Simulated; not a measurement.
# TlBi (Pm-3m): test of the smearing width, by script

How much does the smearing width move the energy of TlBi (Pm-3m)? The task is a test of the smearing width, for TlBi (Pm-3m).

All numbers are computed with an electronic-structure code, driven from Python. Level of theory: DFT PBEsol, plane waves, PAW.

## 1. The structure

The structure is cubic, space group Pm-3m (No. 221). Conventional cell: a = 3.992 Å, b = 3.992 Å, c = 3.992 Å, α = 90.00°, β = 90.00°, γ = 90.00°. Around Tl (site symmetry m-3m) lie 8 Bi at 3.46 Å. Bi (site symmetry m-3m) has 8 Tl at 3.46 Å as nearest neighbours.

The script holds or builds the structure itself.

## 2. The script

The input, smear.py:

```python
"""How the energy of TlBi depends on the smearing."""

import dft as az
import matplotlib.pyplot as plt

tlbi = (
    az.Lattice.from_parameters(3.991709, 3.991709, 3.991709, alpha=90.0, beta=90.0, gamma=90.0)
    .atom("Tl", (0.0, 0.0, 0.0))
    .atom("Bi", (0.5, 0.5, 0.5))
)

base = (
    tlbi.calculation()
    .kpoints(5, 5, 5)
    .basis(21 * az.Ha)
    .functional("pbesol")
)

rows = []
for value in [0.5, 0.3, 0.2, 0.1]:
    rep = base.occupations("fermi_dirac", width=value).run(threads=1, pin="off").report
    rows.append((value, rep["free_energy_ev"] / len(rep["lattice"]["sites"]), rep["n_iterations"], rep["n_kpoints"]))

print("  width (eV)   F/atom (eV)    iterations      k-points")
for row in rows:
    print(f"{str(row[0]):>12s}  {row[1]:12.5f}  {row[2]:12d}  {row[3]:12d}")

# differences from the last row
for row in rows[:-1]:
    shift = 1000 * (row[1] - rows[-1][1])
    print(f"{row[0]}: {shift:+.2f} meV/atom" + ("  (within 1 meV)" if abs(shift) < 1 else ""))
plt.figure(figsize=(4.5, 3))
plt.plot([str(row[0]) for row in rows], [1000 * (row[1] - rows[-1][1]) for row in rows], "o-")
plt.xlabel("width (eV)")
plt.ylabel("F - F(last) (meV/atom)")
plt.tight_layout()
plt.savefig("smear.png", dpi=100)
```

## 3. What the engine is handed

The package turns the script's settings into the engine's input (first run):

```yaml
crystal:
  lattice:
    a: 3.991709
    b: 3.991709
    c: 3.991709
    alpha: 90.0
    beta: 90.0
    gamma: 90.0
  atoms:
    - { symbol: Tl, position: [0.0, 0.0, 0.0] }
    - { symbol: Bi, position: [0.5, 0.5, 0.5] }
basis:
  ecutwfc: 571.4391111657479
kpoints:
  mp_grid:
    grid: [5, 5, 5]
hamiltonian:
  xc: pbesol
scf:
  occupations:
    method: fermi_dirac
    width: 0.5
```

## 4. Launch

Launch:

```sh
python smear.py
```

The program printed:

```text
  width (eV)   F/atom (eV)    iterations      k-points
         0.5  -11769.01084             6            10
         0.3  -11768.83803             6            10
         0.2  -11768.77386             6            10
         0.1  -11768.72550             6            10
0.5: -285.35 meV/atom
0.3: -112.53 meV/atom
0.2: -48.37 meV/atom
```

Run time: 5.2 s. Hardware: 1 thread of Arm Neoverse V1, shared host; peak memory 0.42 GiB.

## 5. What changed from run to run

The engine's inputs for the other runs:

Run 2, against run 1:

```diff
@@ -22 +22 @@
-    width: 0.5
+    width: 0.3
```

Run 3, against run 1:

```diff
@@ -22 +22 @@
-    width: 0.5
+    width: 0.2
```

Run 4, against run 1:

```diff
@@ -22 +22 @@
-    width: 0.5
+    width: 0.1
```

## 6. The runs side by side

One row for each of the 4 runs:

```tsv
run	width (eV)	energy from run 4 (meV/atom)	the same at zero width (meV/atom)	SCF cycles	CPU time (s)
1	0.5	-285.35	-47.94	6	0.95
2	0.3	-112.53	-24.73	6	0.74
3	0.2	-48.37	-10.27	6	0.75
4	0.1	0.00	0.00	6	0.74
```

Energies are free energies F = E - TS of the smeared occupations. 

## 7. What came out

| quantity | value |
| --- | --- |
| runs compared | 4 |
| last run but one, from the last | -48.37 meV/atom |
| within 5 meV/atom of the last run from | no earlier run |

In words: Going from 0.1 to 0.5 eV changes F by -285.3 meV an atom. With this scheme F falls roughly as the square of the width; the report's estimate for zero width (energy_sigma0_ev) moves by only -47.9 meV. The mesh is modest for a metal, so energies can be off by several to tens of meV an atom and pressures by half a GPa or more; differences at equal mesh fare better. The smearing is wide enough that free energy and stress hold a thermal part of the electrons. The narrowest width needs the finest mesh, so the last row is no converged reference. Spin-orbit coupling, which matters for elements this heavy, is left out. The structure comes from a database of computed cells and needn't be a stable or known phase.
